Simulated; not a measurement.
**W(NH)2(CH2SiH3)2 (C₂H₁₂N₂Si₂W): inputs that go wrong**

Aim: try 1 input for W(NH)2(CH2SiH3)2 (C₂H₁₂N₂Si₂W) as typed, read how each ends, and find what has to change.

Method: the settings change from run to run; program: unnamed code, Gaussian basis.

2 further runs of the same task are left out: 2 set aside as unsound or not needed.

### Step 1. The relaxed structure

An earlier r2SCAN-D4/def2-SVP relaxation fixed the geometry. W takes a core potential in def2 sets; no spin-orbit term is included.

19 atoms, charge 0, spin multiplicity 1.

Atoms are counted from 1 here; the program's logs count them from 0.

Bond lengths: W1–N2 1.762 Å, W1–N4 1.762 Å, W1–C6 2.118 Å, W1–C13 2.118 Å, N2–H3 1.018 Å, N4–H5 1.018 Å, C6–Si7 1.881 Å, C6–H8 1.109 Å, C6–H9 1.109 Å, Si7–H10 1.494 Å, Si7–H11 1.494 Å, Si7–H12 1.499 Å, C13–Si14 1.881 Å, C13–H15 1.109 Å, C13–H16 1.109 Å, Si14–H17 1.494 Å, Si14–H18 1.494 Å, Si14–H19 1.499 Å. Angles: N2–W1–N4 114.1°, N2–W1–C6 107.1°, N2–W1–C13 107.1°, N4–W1–C6 107.3°, N4–W1–C13 107.3°, C6–W1–C13 114.0°, W1–N2–H3 153.6°, W1–N4–H5 153.5°, W1–C6–Si7 118.0°, W1–C6–H8 106.9°, W1–C6–H9 106.5°, Si7–C6–H8 108.5°, Si7–C6–H9 108.1°, H8–C6–H9 108.6°, C6–Si7–H10 110.4°, C6–Si7–H11 110.7°, C6–Si7–H12 111.2°, H10–Si7–H11 108.7° and more.

### Step 2. Try 1

Contents of in.yaml:

```yaml
crystal:
  periodic: [false, false, false]
  atoms:
    - {symbol: W, position_ang: [0.452898, -0.000522, 0.225321]}
    - {symbol: N, position_ang: [0.310251, 0.001310, 4.099857]}
    - {symbol: H, position_ang: [1.232617, 0.000556, 6.140443]}
    - {symbol: N, position_ang: [4.048296, -0.006282, -1.224232]}
    - {symbol: H, position_ang: [6.280826, -0.009610, -1.048549]}
    - {symbol: C, position_ang: [-1.622887, 3.909231, -1.227123]}
    - {symbol: Si, position_ang: [-0.054187, 7.526720, 0.032085]}
    - {symbol: H, position_ang: [-1.595437, 3.860748, -3.665646]}
    - {symbol: H, position_ang: [-3.940637, 3.782858, -0.474086]}
    - {symbol: H, position_ang: [-0.206615, 7.763037, 3.306081]}
    - {symbol: H, position_ang: [3.083818, 7.818936, -0.900687]}
    - {symbol: H, position_ang: [-1.729203, 10.062738, -1.249343]}
    - {symbol: C, position_ang: [-1.633421, -3.906603, -1.222133]}
    - {symbol: Si, position_ang: [-0.091605, -7.525512, 0.066165]}
    - {symbol: H, position_ang: [-3.954385, -3.764499, -0.481472]}
    - {symbol: H, position_ang: [-1.593464, -3.870646, -3.660552]}
    - {symbol: H, position_ang: [3.056545, -7.832134, -0.827541]}
    - {symbol: H, position_ang: [-0.284035, -7.750088, 3.338881]}
    - {symbol: H, position_ang: [-1.759376, -10.060238, -1.227403]}
basis:
  gaussian: {orbitals: def2-SVPD}
magnetization: {spin_polarized: true, initial_magnetization: 2}
hamiltonian: {xc: {name: r2SCAN}, dispersion: d3bj}
scf: {omitted_lower_state_checks: [starts]}
output: {forces: true}
```

On the command line:

```bash
$ dft run in.yaml --threads 4 --pin off --events-out ev --progress --plain --max-ram 4787MiB
```

The log of the run:

```text
Warning: the engine holds no damping parameters fitted to this dispersion correction and functional, so the run takes those fitted to r2scan beside the three-body term, which d3bj leaves out (hamiltonian.dispersion, under Limitations)
Functional definition: r2SCAN
  name "r2SCAN"
  cite "Furness, Kaplan, Ning, Perdew & Sun, J. Phys. Chem. Lett. 11, 8208 (2020) doi:10.1021/acs.jpclett.0c02405"
  cite "Furness, Kaplan, Ning, Perdew & Sun, J. Phys. Chem. Lett. 11, 9248 (2020) doi:10.1021/acs.jpclett.0c03077"
  parent r2scan
  parameter k0 = 0.174
  parameter k1 = 0.065
  parameter a1 = 4.9479
  exchange = r2scan_x(k0 = k0, k1 = k1, a1 = a1)
  correlation = r2scan_c
these checks for a lower state are left out or cut short: starts
2228 factors; their error is unknown
mean field evaluation 1: about -22568.8338 eV, gradient 1.1e2 eV
mean field evaluation 2: about -21007.1751 eV, gradient 2.9e2 eV
mean field evaluation 4: about -22091.9490 eV, gradient 1.9e2 eV
mean field evaluation 8: about -22733.5184 eV, gradient 1.1e1 eV
mean field evaluation 16: about -22753.3558 eV, gradient 2.8e-1 eV
mean field evaluation 32: about -22753.4837 eV, gradient 3.9e-2 eV
Error: SIGTERM received: run cancelled behind 46 evaluations of the mean field
```

Run time: 94 s. Hardware: 4 threads of Arm Neoverse V1, shared host.

**Diagnosis.** Time ran out. The geometry is stretched to more than twice its size. The shortest distance is 2.24 Å (N2–H3), against 1.02 Å in the relaxed molecule. It also asks for charge 0 and multiplicity 3, another species or state than the molecule above. To mend it, use the relaxed coordinates, and set charge and spin to those of the species named.

### Step 3. How the tries ended

| try | level | ended | cause | time |
| --- | --- | --- | --- | --- |
| 1 | r2SCAN/def2-SVPD | timeout | the geometry is stretched to more than twice its size | 94 s |

1 timeout.
